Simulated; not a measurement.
# Sc2GaN2: one candidate of a structure search, part 3 of 3

Where does this trial cell of Sc2GaN2 go when cell and atoms are let free?

DFT PBE, scalar-relativistic, plane waves, PAW. Earlier steps stand in the parts before.

### 6 Final relaxation

The end of the coarse run is made exact in the group found at a tolerance of 0.06 Å and reduced to its primitive cell.

The input, input.yaml:

```yaml
crystal:
  lattice:
    - [-1.5758609603, 1.5758609603, 6.5824329787]
    - [1.5758609603, -1.5758609603, 6.5824329787]
    - [1.5758609603, 1.5758609603, -6.5824329787]
  atoms:
    - { symbol: Sc, position: [0.6645249822, 0.6645249822, 0.0] }
    - { symbol: Sc, position: [0.3354750178, 0.3354750178, 0.0] }
    - { symbol: Ga, position: [0.0, 0.0, 0.0] }
    - { symbol: "N", position: [0.8299267981, 0.8299267981, 0.0] }
    - { symbol: "N", position: [0.1700732019, 0.1700732019, 0.0] }
basis:
  ecutwfc: 420
kpoints:
  mp_grid: { grid: [16, 16, 16] }
hamiltonian:
  xc: pbe
scf:
  occupations: { method: gaussian, width: 0.1 }
output:
  forces: true
  stress: true
  eigenvalues: true
relax:
  adjacent_minimum: "off"
  f_tol: 0.01
  max_steps: 80
  cell: { stress_tol: 0.05 }
```

Launch:

```sh
$ dft run input.yaml --threads 1 --pin off --max-ram 2560MiB --backend cpu --events-out ev --progress --plain --runs-dir out
```

The log of the run:

```text
Warning: RAYON_NUM_THREADS=1 ignored (pool sized by the plan → 1); use --threads N
basis.fft_grid_basis auto: the FFT boxes are laid along the combinations [[1, 0, 1], [0, 1, 1], [0, 0, 1]] of the cell's own vectors, 3.152, 3.152 and 6.949 Å long. The dense box has 24×24×48 points. Along the cell's own vectors, as sized, it would have 48×48×48, 4.00 times as many. Of the 16 symmetry operations that the crystal satisfies within crystal.symmetry.tolerance (time reversal apart; of a slab, those that keep its plane) the dense box along the cell's own vectors carries 16, and the one as laid loses 12 of those. basis.fft_grid_basis: typed keeps the cell's own vectors: state it where this run's energies or levels are differenced outside the engine with another run's, or held beside a run that keeps those vectors.
Engine: dft, x86_64-unknown-linux-gnu
Pseudopotentials: kind: paw
Pseudopotential: Sc, paw, valence charge 11, recommended cutoff 420 eV (normal), Sc.paw
Pseudopotential: Ga, paw, valence charge 13, recommended cutoff 420 eV (normal), Ga.paw
Pseudopotential: N, paw, valence charge 5, recommended cutoff 420 eV (normal), N.paw
Functional definition: PBE
  parameter kappa = 0.804
  parameter beta = 0.06672455060314922
  exchange = pbe_x(kappa = kappa, mu = beta*pi^2/3)
  correlation = pbe_c(beta = beta)
Crystal: 5 atoms, lattice volume = 65.386 Å³
Basis set: ecut = 420 eV, 1273 PW (Γ), FFT grids on a1+a3, a2+a3, a3, exchange–correlation on 48×48×96 points (8 copies of the dense FFT grid, shifted against one another)
Bands: 28, of which v1, the nominal top of the filled ones, is band 23 counted from 1 (22 counted from 0)
Symmetry: 16 space group operations
Space group: I4/mmm (ITA 139), of the structure as read, at distance tolerance 4.0e-5 Å
k-points: 349 of 4096
Non-local potential: Sc, projectors of the file, l = 0: 3, l = 1: 2, l = 2: 3, l = 3: 1
Non-local potential: Ga, projectors of the file, l = 0: 2, l = 1: 2, l = 2: 3, l = 3: 1
Non-local potential: N, projectors of the file, l = 0: 2, l = 1: 2, l = 2: 1
PAW form: soft (Blöchl's): semilocal exchange-correlation on the pseudo side does not see the compensation charge
PAW one-centre angular grid: Sc, 590 points (default); XC on 64 Gauss nodes
PAW one-centre angular grid: Ga, 590 points (default); XC on 64 Gauss nodes
PAW one-centre angular grid: N, 110 points (default); XC on 64 Gauss nodes
Initial density: superposition of atomic densities (neutral atoms: chi_scale 0, normalization atom), corrected by the library's trained network
Initial wavefunctions: pseudopotential atomic-orbital guess
Functional: x = pbe(κ = 0.804, μ = 0.2195149727645171), c = pbe(β = 0.06672455060314922)
SCF iter   1: F=—  HF=-8829.024909 eV  |F-HF|=—  |Δ(HF+E_count)|=         —  Δρ=4.52e-3  dr2=5.60e-2  ethr=1.77e-3  ⟨swp⟩=4.5  Hψ=39651  notcnv=0
preconditioner: auto → Kerker (q_TF=auto, 2.564 Å⁻¹)  [metal: Δε(μ)=0.014 eV  Ē_g=16.944 eV  σ=0.100 eV  W_gap=0.08  n_scr=20 (ndim 8)  ℏωp=29.4 eV  f_vac=0.000  D(μ)=1.38/eV (n_scr^D=4)]
SCF iter   2: F=—  HF=-8829.018203 eV  |F-HF|=—  |Δ(HF+E_count)|=   6.71e-3  Δρ=2.73e-3  dr2=2.76e-2  ethr=1.24e-4  ⟨swp⟩=1.0  Hψ=12564  notcnv=0
SCF iter   3: F=—  HF=-8829.012678 eV  |F-HF|=—  |Δ(HF+E_count)|=   5.52e-3  Δρ=1.20e-3  dr2=2.50e-3  ethr=6.14e-5  ⟨swp⟩=2.0  Hψ=11338  notcnv=0
SCF iter   4: F=—  HF=-8829.012178 eV  |F-HF|=—  |Δ(HF+E_count)|=   5.00e-4  Δρ=7.50e-4  dr2=5.79e-4  ethr=5.56e-6  ⟨swp⟩=2.0  Hψ=12681  notcnv=0
SCF iter   5: F=—  HF=-8829.012072 eV  |F-HF|=—  |Δ(HF+E_count)|=   1.06e-4  Δρ=2.24e-4  dr2=2.32e-5  ethr=1.29e-6  ⟨swp⟩=2.0  Hψ=11966  notcnv=0
SCF iter   6: F=—  HF=-8829.012119 eV  |F-HF|=—  |Δ(HF+E_count)|=   4.65e-5  Δρ=6.00e-5  dr2=1.61e-6  ethr=5.16e-8  ⟨swp⟩=2.0  Hψ=14565  notcnv=0  defer=90
SCF iter   7: F=—  HF=-8829.012119 eV  |F-HF|=—  |Δ(HF+E_count)|=   4.90e-7  Δρ=2.79e-5  dr2=3.63e-7  ethr=3.57e-9  ⟨swp⟩=2.0  Hψ=14455  notcnv=0  defer=92
SCF iter   8: F=-8829.012119 eV  HF=-8829.012119 eV  |F-HF|=8.81e-9  |Δ(HF+E_count)|=   4.85e-7  Δρ=7.18e-6  dr2=3.07e-8  ethr=2.22e-10  ⟨swp⟩=8.2  Hψ=39550  notcnv=0
SCF 1 converged in 8 iterations: F = -8829.012119 eV  dr2 = 3.07e-8
relax step   1: F+E_penalty+E_count = -8829.01211858 eV  Δ(F+E_penalty+E_count) = +0.000e0 eV  max|allowed force component| = 9.743e-2 eV/Å  Δτ_max = 0.0000 Å  P = +0.565 GPa  Ω = 65.386 Å³  (8 SCF iters, dr2 threshold 1.00e-7 eV, accepted)
Crystal: 5 atoms, lattice volume = 65.775 Å³
Basis set: ecut = 420 eV, 1275 PW (Γ), FFT grids on a1+a3, a2+a3, a3, exchange–correlation on 48×48×96 points (8 copies of the dense FFT grid, shifted against one another)
Initial density: handed on by an earlier stage of this run
Initial wavefunctions: those handed on with the density
iter 1 solved again at ethr=3.58e-6 eV; its pass at ethr=3.10e-3 eV (dr2=1.61e-3 eV) is discarded
SCF iter   1: F=—  HF=-8829.017210 eV  |F-HF|=—  |Δ(HF+E_count)|=         —  Δρ=1.10e-3  dr2=1.66e-3  ethr=3.58e-6  ⟨swp⟩=2.0  Hψ=52859  notcnv=0
preconditioner: auto → Kerker (q_TF=auto, 2.561 Å⁻¹)  [metal: Δε(μ)=0.036 eV  Ē_g=16.931 eV  σ=0.100 eV  W_gap=0.20  n_scr=20 (ndim 8)  ℏωp=29.3 eV  f_vac=0.000  D(μ)=1.28/eV (n_scr^D=2)]
SCF iter   2: F=—  HF=-8829.017005 eV  |F-HF|=—  |Δ(HF+E_count)|=   2.05e-4  Δρ=6.71e-4  dr2=7.77e-4  ethr=3.58e-6  ⟨swp⟩=1.0  Hψ=9772  notcnv=0
SCF iter   3: F=—  HF=-8829.016842 eV  |F-HF|=—  |Δ(HF+E_count)|=   1.63e-4  Δρ=2.44e-4  dr2=9.44e-5  ethr=1.73e-6  ⟨swp⟩=2.1  Hψ=12761  notcnv=0
SCF iter   4: F=—  HF=-8829.016845 eV  |F-HF|=—  |Δ(HF+E_count)|=   2.85e-6  Δρ=1.25e-4  dr2=2.21e-5  ethr=2.10e-7  ⟨swp⟩=2.0  Hψ=14807  notcnv=0
SCF iter   5: F=—  HF=-8829.016841 eV  |F-HF|=—  |Δ(HF+E_count)|=   3.47e-6  Δρ=5.85e-5  dr2=1.98e-6  ethr=4.90e-8  ⟨swp⟩=2.0  Hψ=14113  notcnv=0
SCF iter   6: F=—  HF=-8829.016842 eV  |F-HF|=—  |Δ(HF+E_count)|=   1.76e-7  Δρ=2.64e-5  dr2=6.13e-7  ethr=1.11e-9  ⟨swp⟩=5.5  Hψ=39604  notcnv=0
SCF iter   7: F=-8829.016841 eV  HF=-8829.016842 eV  |F-HF|=1.53e-8  |Δ(HF+E_count)|=   1.18e-7  Δρ=8.32e-6  dr2=4.55e-8  ethr=1.11e-9  ⟨swp⟩=4.5  Hψ=31608  notcnv=0
SCF 2 converged in 7 iterations: F = -8829.016841 eV  dr2 = 4.55e-8
relax step   2: F+E_penalty+E_count = -8829.01684149 eV  Δ(F+E_penalty+E_count) = -4.723e-3 eV  max|allowed force component| = 1.238e-1 eV/Å  Δτ_max = 0.0098 Å  P = +0.292 GPa  Ω = 65.775 Å³  energy of the carried Pulay correction = -7.287e-4 eV  (7 SCF iters, dr2 threshold 5.00e-7 eV, accepted)
Crystal: 5 atoms, lattice volume = 67.589 Å³
Basis set: ecut = 420 eV, 1299 PW (Γ), FFT grids on a1+a3, a2+a3, a3, exchange–correlation on 48×48×96 points (8 copies of the dense FFT grid, shifted against one another)
iter 1 solved again at ethr=5.30e-5 eV; its pass at ethr=3.10e-3 eV (dr2=2.38e-2 eV) is discarded
SCF iter   1: F=—  HF=-8829.031849 eV  |F-HF|=—  |Δ(HF+E_count)|=         —  Δρ=5.27e-3  dr2=2.41e-2  ethr=5.30e-5  ⟨swp⟩=1.6  Hψ=61208  notcnv=0
preconditioner: auto → Kerker (q_TF=auto, 2.549 Å⁻¹)  [metal: Δε(μ)=0.035 eV  Ē_g=16.903 eV  σ=0.100 eV  W_gap=0.19  n_scr=20 (ndim 8)  ℏωp=28.9 eV  f_vac=0.000  D(μ)=0.68/eV (n_scr^D=2)]
SCF iter   2: F=—  HF=-8829.028919 eV  |F-HF|=—  |Δ(HF+E_count)|=   2.93e-3  Δρ=3.34e-3  dr2=1.17e-2  ethr=5.30e-5  ⟨swp⟩=1.0  Hψ=9772  notcnv=0
SCF iter   3: F=—  HF=-8829.026651 eV  |F-HF|=—  |Δ(HF+E_count)|=   2.27e-3  Δρ=1.13e-3  dr2=1.39e-3  ethr=2.60e-5  ⟨swp⟩=2.0  Hψ=14731  notcnv=0
SCF iter   4: F=—  HF=-8829.025987 eV  |F-HF|=—  |Δ(HF+E_count)|=   6.64e-4  Δρ=5.29e-4  dr2=3.34e-4  ethr=3.08e-6  ⟨swp⟩=2.0  Hψ=14771  notcnv=0
SCF iter   5: F=—  HF=-8829.025997 eV  |F-HF|=—  |Δ(HF+E_count)|=   1.01e-5  Δρ=1.74e-4  dr2=3.23e-5  ethr=7.43e-7  ⟨swp⟩=2.0  Hψ=11982  notcnv=0
SCF iter   6: F=—  HF=-8829.025997 eV  |F-HF|=—  |Δ(HF+E_count)|=   5.94e-7  Δρ=1.06e-4  dr2=1.16e-5  ethr=7.17e-8  ⟨swp⟩=2.0  Hψ=13076  notcnv=0
SCF iter   7: F=—  HF=-8829.025994 eV  |F-HF|=—  |Δ(HF+E_count)|=   2.29e-6  Δρ=3.14e-5  dr2=7.91e-7  ethr=2.59e-8  ⟨swp⟩=2.0  Hψ=14805  notcnv=0
SCF iter   8: F=-8829.025994 eV  HF=-8829.025994 eV  |F-HF|=1.59e-8  |Δ(HF+E_count)|=   1.21e-7  Δρ=8.53e-6  dr2=7.07e-8  ethr=1.11e-9  ⟨swp⟩=5.6  Hψ=40751  notcnv=0
SCF 3 converged in 8 iterations: F = -8829.025994 eV  dr2 = 7.07e-8
relax step   3: F+E_penalty+E_count = -8829.02599420 eV  Δ(F+E_penalty+E_count) = -9.153e-3 eV  max|allowed force component| = 1.394e-1 eV/Å  Δτ_max = 0.0468 Å  P = -0.065 GPa  Ω = 67.589 Å³  energy of the carried Pulay correction = -4.066e-3 eV  (8 SCF iters, dr2 threshold 5.00e-7 eV, accepted)
[... 10 lines left out ...]
relax step   4: F+E_penalty+E_count = -8829.02895511 eV  Δ(F+E_penalty+E_count) = -2.961e-3 eV  max|allowed force component| = 3.724e-2 eV/Å  Δτ_max = 0.0160 Å  P = +0.246 GPa  Ω = 67.188 Å³  energy of the carried Pulay correction = -3.336e-3 eV  (6 SCF iters, dr2 threshold 5.00e-7 eV, accepted)
[... 12 lines left out ...]
relax step   5: F+E_penalty+E_count = -8829.02877910 eV  Δ(F+E_penalty+E_count) = +1.760e-4 eV  max|allowed force component| = 2.162e-2 eV/Å  Δτ_max = 0.0047 Å  P = -0.275 GPa  Ω = 67.298 Å³  energy of the carried Pulay correction = -3.536e-3 eV  (7 SCF iters, dr2 threshold 1.99e-7 eV, accepted)
[... 10 lines left out ...]
relax step   6: F+E_penalty+E_count = -8829.02903024 eV  Δ(F+E_penalty+E_count) = -2.511e-4 eV  max|allowed force component| = 3.105e-4 eV/Å  Δτ_max = 0.0020 Å  P = +0.002 GPa  Ω = 67.241 Å³  energy of the carried Pulay correction = -3.433e-3 eV  (6 SCF iters, dr2 threshold 2.75e-7 eV, accepted)
[... 13 lines left out ...]
relax step   7: F+E_penalty+E_count = -8829.03373025 eV  Δ(F+E_penalty+E_count) = -4.700e-3 eV  max|allowed force component| = 1.069e-3 eV/Å  Δτ_max = 0.0000 Å  P = +0.092 GPa  Ω = 67.241 Å³  stress off target by 1.94e-1 GPa  SCF on the basis re-selected at this cell (its energy is not comparable with the rows above)  (8 SCF iters)
[... 11 lines left out ...]
relax step   8: F+E_penalty+E_count = -8829.03357221 eV  Δ(F+E_penalty+E_count) = +1.580e-4 eV  max|allowed force component| = 2.154e-3 eV/Å  Δτ_max = 0.0031 Å  P = +0.010 GPa  Ω = 67.406 Å³  energy of the carried Pulay correction = -2.892e-4 eV  (6 SCF iters, dr2 threshold 9.42e-8 eV, accepted)
iter 1 solved again at ethr=1.25e-8 eV; its pass at ethr=3.10e-3 eV (dr2=5.64e-6 eV) is discarded
SCF iter   1: F=—  HF=-8829.033768 eV  |F-HF|=—  |Δ(HF+E_count)|=         —  Δρ=1.23e-4  dr2=2.53e-7  ethr=1.25e-8  ⟨swp⟩=3.4  Hψ=64182  notcnv=0
preconditioner: auto → Kerker (q_TF=auto, 2.551 Å⁻¹)  [metal: Δε(μ)=0.021 eV  Ē_g=16.874 eV  σ=0.100 eV  W_gap=0.11  n_scr=20 (ndim 8)  ℏωp=29.0 eV  f_vac=0.000  D(μ)=0.72/eV (n_scr^D=2)]
SCF iter   2: F=—  HF=-8829.033853 eV  |F-HF|=—  |Δ(HF+E_count)|=   8.57e-5  Δρ=6.26e-5  dr2=6.77e-8  ethr=5.62e-10  ⟨swp⟩=2.0  Hψ=17535  notcnv=0
SCF iter   3: F=—  HF=-8829.033867 eV  |F-HF|=—  |Δ(HF+E_count)|=   1.38e-5  Δρ=6.50e-6  dr2=8.17e-9  ethr=1.51e-10  ⟨swp⟩=2.0  Hψ=14821  notcnv=0
SCF iter   4: F=—  HF=-8829.033867 eV  |F-HF|=—  |Δ(HF+E_count)|=   1.12e-7  Δρ=1.23e-6  dr2=1.84e-9  ethr=1.82e-11  ⟨swp⟩=2.0  Hψ=14732  notcnv=0
SCF iter   5: F=—  HF=-8829.033867 eV  |F-HF|=—  |Δ(HF+E_count)|=   2.01e-9  Δρ=5.36e-7  dr2=6.81e-10  ethr=4.09e-12  ⟨swp⟩=1.2  Hψ=9847  notcnv=0
SCF iter   6: F=—  HF=-8829.033867 eV  |F-HF|=—  |Δ(HF+E_count)|=  2.04e-10  Δρ=4.59e-7  dr2=1.43e-10  ethr=1.51e-12  ⟨swp⟩=2.0  Hψ=14662  notcnv=0
SCF iter   7: F=-8829.033867 eV  HF=-8829.033867 eV  |F-HF|=7.28e-12  |Δ(HF+E_count)|=  4.55e-11  Δρ=1.76e-7  dr2=9.34e-12  ethr=1.00e-12  ⟨swp⟩=4.0  Hψ=30289  notcnv=0
SCF 9 converged in 7 iterations: F = -8829.033867 eV  dr2 = 9.34e-12
relax step   9: F+E_penalty+E_count = -8829.03386725 eV  Δ(F+E_penalty+E_count) = -2.950e-4 eV  max|allowed force component| = 2.205e-3 eV/Å  Δτ_max = 0.0000 Å  P = +0.012 GPa  Ω = 67.406 Å³  stress off target by 1.82e-2 GPa  SCF on the basis re-selected at this cell (its energy is not comparable with the rows above)  (7 SCF iters)
basis re-selected at this cell: Δ(F+E_penalty+E_count) = -2.950e-4 eV, ΔP = +0.002 GPa vs the last step (what re-selecting the basis moved, of the pressure what is left beyond the Pulay correction that the steps carried, after the strain that the cell walked since its last selection, with what the two solves' SCF thresholds leave and, on support functions, any second-order correction that the steps lacked; it is no measure of the basis error at this ecutwfc). This SCF's stress stands 1.82e-2 GPa from its target on what of the cell is left free (relax.cell.stress_tol is 5.00e-2 GPa) and its largest allowed force component is 2.21e-3 eV/Å (relax.f_tol is 1.00e-2 eV/Å): within both
SCF converged after 7 iterations
Free energy (F): -8829.033867 eV
Harris-Foulkes:  -8829.033867 eV  (|F-HF|=7.28e-12)
Internal energy: -8829.030257 eV  (E = F + TS)
E sigma→0 (E₀):  -8829.032062 eV
Entropy (-TS):   -0.003610 eV (-0.722 meV/atom)
Fermi energy:    11.575782 eV
--- Per-component energies (eV) ---
  E_band       = -256.179848
  E_kinetic    = 903.409478
  E_local      = -3570.966613  (includes V_loc(G=0)·N_el)
  E_nonlocal   = 675.388642
  E_hartree    = 1443.712848
  E_xc         = -402.114644
  E_vxc        = -474.613431  (∫ρ·V_xc dr)
  E_paw        = -4151.237653  (= ΣΔE_a)
  E_vpaw       = -676.823707  (= ΣTr[D̂ρ^β])
  E_aug_tail   = 0.000052  (compensation charges beyond the density's cutoff)
  E_ewald      = -3727.222368
  E_smearing   = -0.003610  (= −TS)
  E_closure    = 0.000000  (closes the sum)
  Σ components = -8829.033867   (vs F -8829.033867, Δ=0.00e0)
--- Forces (eV/Å), atoms counted from 1 ---
  atom   1  Sc     0.00000000    -0.00000000     0.00044293
  atom   2  Sc    -0.00000000    -0.00000000    -0.00044293
  atom   3  Ga    -0.00000000     0.00000000     0.00000000
  atom   4  N      0.00000000     0.00000000    -0.00220529
  atom   5  N      0.00000000     0.00000000     0.00220529
  max |Σ_I F_I| component: 6.07e-18 eV/Å
--- Stress (GPa, compression-positive) ---
        0.008711       0.000000       0.000000
        0.000000       0.008711       0.000000
        0.000000       0.000000       0.018190
  P = ⅓ Tr σ = 0.0119 GPa (0.119 kbar)
--- Band table (eV; the first three rows and the last of 349) ---
  k-point 0: bands = ["-37.3719", "-37.3021", "-16.2749", "-15.9602", "-15.8694", "-15.8694", "-15.7584", "-15.7584", "-3.4441", "-3.1759", "-3.0572", "-3.0572", "-3.0070", "-2.6716", "-2.2946", "3.7814", "7.7659", "8.7674", "10.0435", "10.0435", "10.6493", "10.6493", "11.3481", "12.5129", "14.3506", "14.3506", "14.9363", "15.3558"]
  k-point 1: bands = ["-37.3677", "-37.3005", "-16.2703", "-15.9832", "-15.8827", "-15.8606", "-15.7774", "-15.7690", "-3.4109", "-3.1679", "-3.0603", "-3.0594", "-3.0109", "-2.6123", "-2.2244", "3.8686", "7.7344", "8.7537", "9.6848", "9.7441", "10.1531", "10.4016", "11.8415", "12.8816", "14.2505", "14.3945", "15.1588", "15.2023"]
  k-point 2: bands = ["-37.3558", "-37.2961", "-16.2580", "-16.0299", "-15.9206", "-15.8521", "-15.8278", "-15.7991", "-3.3403", "-3.1445", "-3.0682", "-3.0658", "-3.0225", "-2.4342", "-2.0446", "4.1281", "7.6417", "8.5890", "9.1299", "9.1499", "9.3413", "9.9604", "12.7348", "13.6517", "14.0060", "14.6473", "14.7405", "15.3303"]
  k-point 348: bands = ["-37.3718", "-37.3022", "-16.2709", "-15.9649", "-15.8695", "-15.8695", "-15.7583", "-15.7583", "-3.3134", "-3.1760", "-3.0573", "-3.0573", "-3.0070", "-2.8963", "-2.1909", "3.6661", "7.1890", "10.0188", "10.0188", "10.7270", "10.7270", "10.9387", "11.3242", "12.4544", "12.5561", "13.9631", "13.9631", "14.9371"]
--- Relaxed structure (7 steps of the walk, 7 accepted, 2 SCFs on fresh bases) ---
  F+E_penalty+E_count = -8829.03386725 eV   max|allowed force component| = 2.205e-3 eV/Å   (the final SCF, on the basis selected at the relaxed cell)
  cell:  # Å, volume = 67.4064 Å³
    - [-1.5675497035516432, 1.5675497035516432, 6.858013906392615]
    - [1.5675497035516432, -1.5675497035516432, 6.858013906392615]
    - [1.5675497035516432, 1.5675497035516432, -6.858013906392615]
  atoms:
    - { symbol: Sc, position: [0.6680208811398947, 0.6680208811398947, 6.68563771016314e-34] }
    - { symbol: Sc, position: [0.3319791188601051, 0.3319791188601051, 1.226368294574208e-33] }
    - { symbol: Ga, position: [1.2353359798654916e-19, 1.235335979865425e-19, -6.908387114907251e-33] }
    - { symbol: N, position: [0.8271595503544016, 0.8271595503544016, 1.0636992216666946e-33] }
    - { symbol: N, position: [0.17284044964559855, 0.17284044964559855, 1.7039204639358134e-33] }
```

It took 2.8 min on 1 thread of Intel Xeon Gold 6455B (Sapphire Rapids), shared host; peak memory 0.8 GiB.

Relaxation path:

| step | energy from step 1 (eV/cell) | largest force component (eV/Å) | pressure (GPa) | volume (Å³) |
| --- | --- | --- | --- | --- |
| 1 | 0.0000 | 0.0974 | 0.57 | 65.39 |
| 2 | -0.0047 | 0.1238 | 0.29 | 65.78 |
| 3 | -0.0139 | 0.1394 | -0.07 | 67.59 |
| 4 | -0.0168 | 0.0372 | 0.25 | 67.19 |
| 5 | -0.0167 | 0.0216 | -0.27 | 67.30 |
| 6 | -0.0169 | 0.0003 | 0.00 | 67.24 |
| 7 | -0.0216 | 0.0011 | 0.09 | 67.24 |
| 8 | -0.0215 | 0.0022 | 0.01 | 67.41 |
| 9 | -0.0217 | 0.0022 | 0.01 | 67.41 |

Step 1 is the start. Steps 7, 9 each repeat the geometry before them on a plane-wave basis chosen anew, so the energy can jump there without any move.

Lengths and angles in the start's conventional setting:

|  | before | after | change |
| --- | --- | --- | --- |
| a (Å) | 3.152 | 3.135 | -0.5 % |
| b (Å) | 3.152 | 3.135 | -0.5 % |
| c (Å) | 13.165 | 13.716 | +4.2 % |
| volume (Å³/atom) | 13.08 | 13.48 | +3.1 % |
| shortest distance (Å) | 2.177 | 2.183 | +0.2 % |
| space group (0.01 Å) | I4/mmm | I4/mmm | same |

Forces and stress were held to the start's 16 operations: a distortion of lower symmetry was not tested.

### 7 Summary of results

This closing draws on all 3 parts. Changes of volume or cell count from the first structure of part 1.

```
                                                              quantity                                                                       value
                                symmetry at the end (tolerance 0.05 Å)                                                space group I4/mmm (No. 139)
                                                     conventional cell  a = 3.135 Å, b = 3.135 Å, c = 13.716 Å, α = 90.00°, β = 90.00°, γ = 90.00°
                                                                volume                                                               13.48 Å³/atom
energy over the elements (uncorrected; H, N, O, F and Cl as molecules)                                                               -1.27 eV/atom
                                                       gap on the mesh                                                                none (metal)
```

In words: The space group I4/mmm (No. 139) is kept, and the volume per atom shrinks by 7.3 % from the first guess. A negative formation energy is needed for stability but isn't enough; other structures and compounds were not set against it here. No finished test with a distortion of lower symmetry is shown, so the end may be a saddle point. A spin-polarised run here lost its starting moments, which speaks against magnetism, though one start doesn't rule it out. Other magnetic orders were not searched.
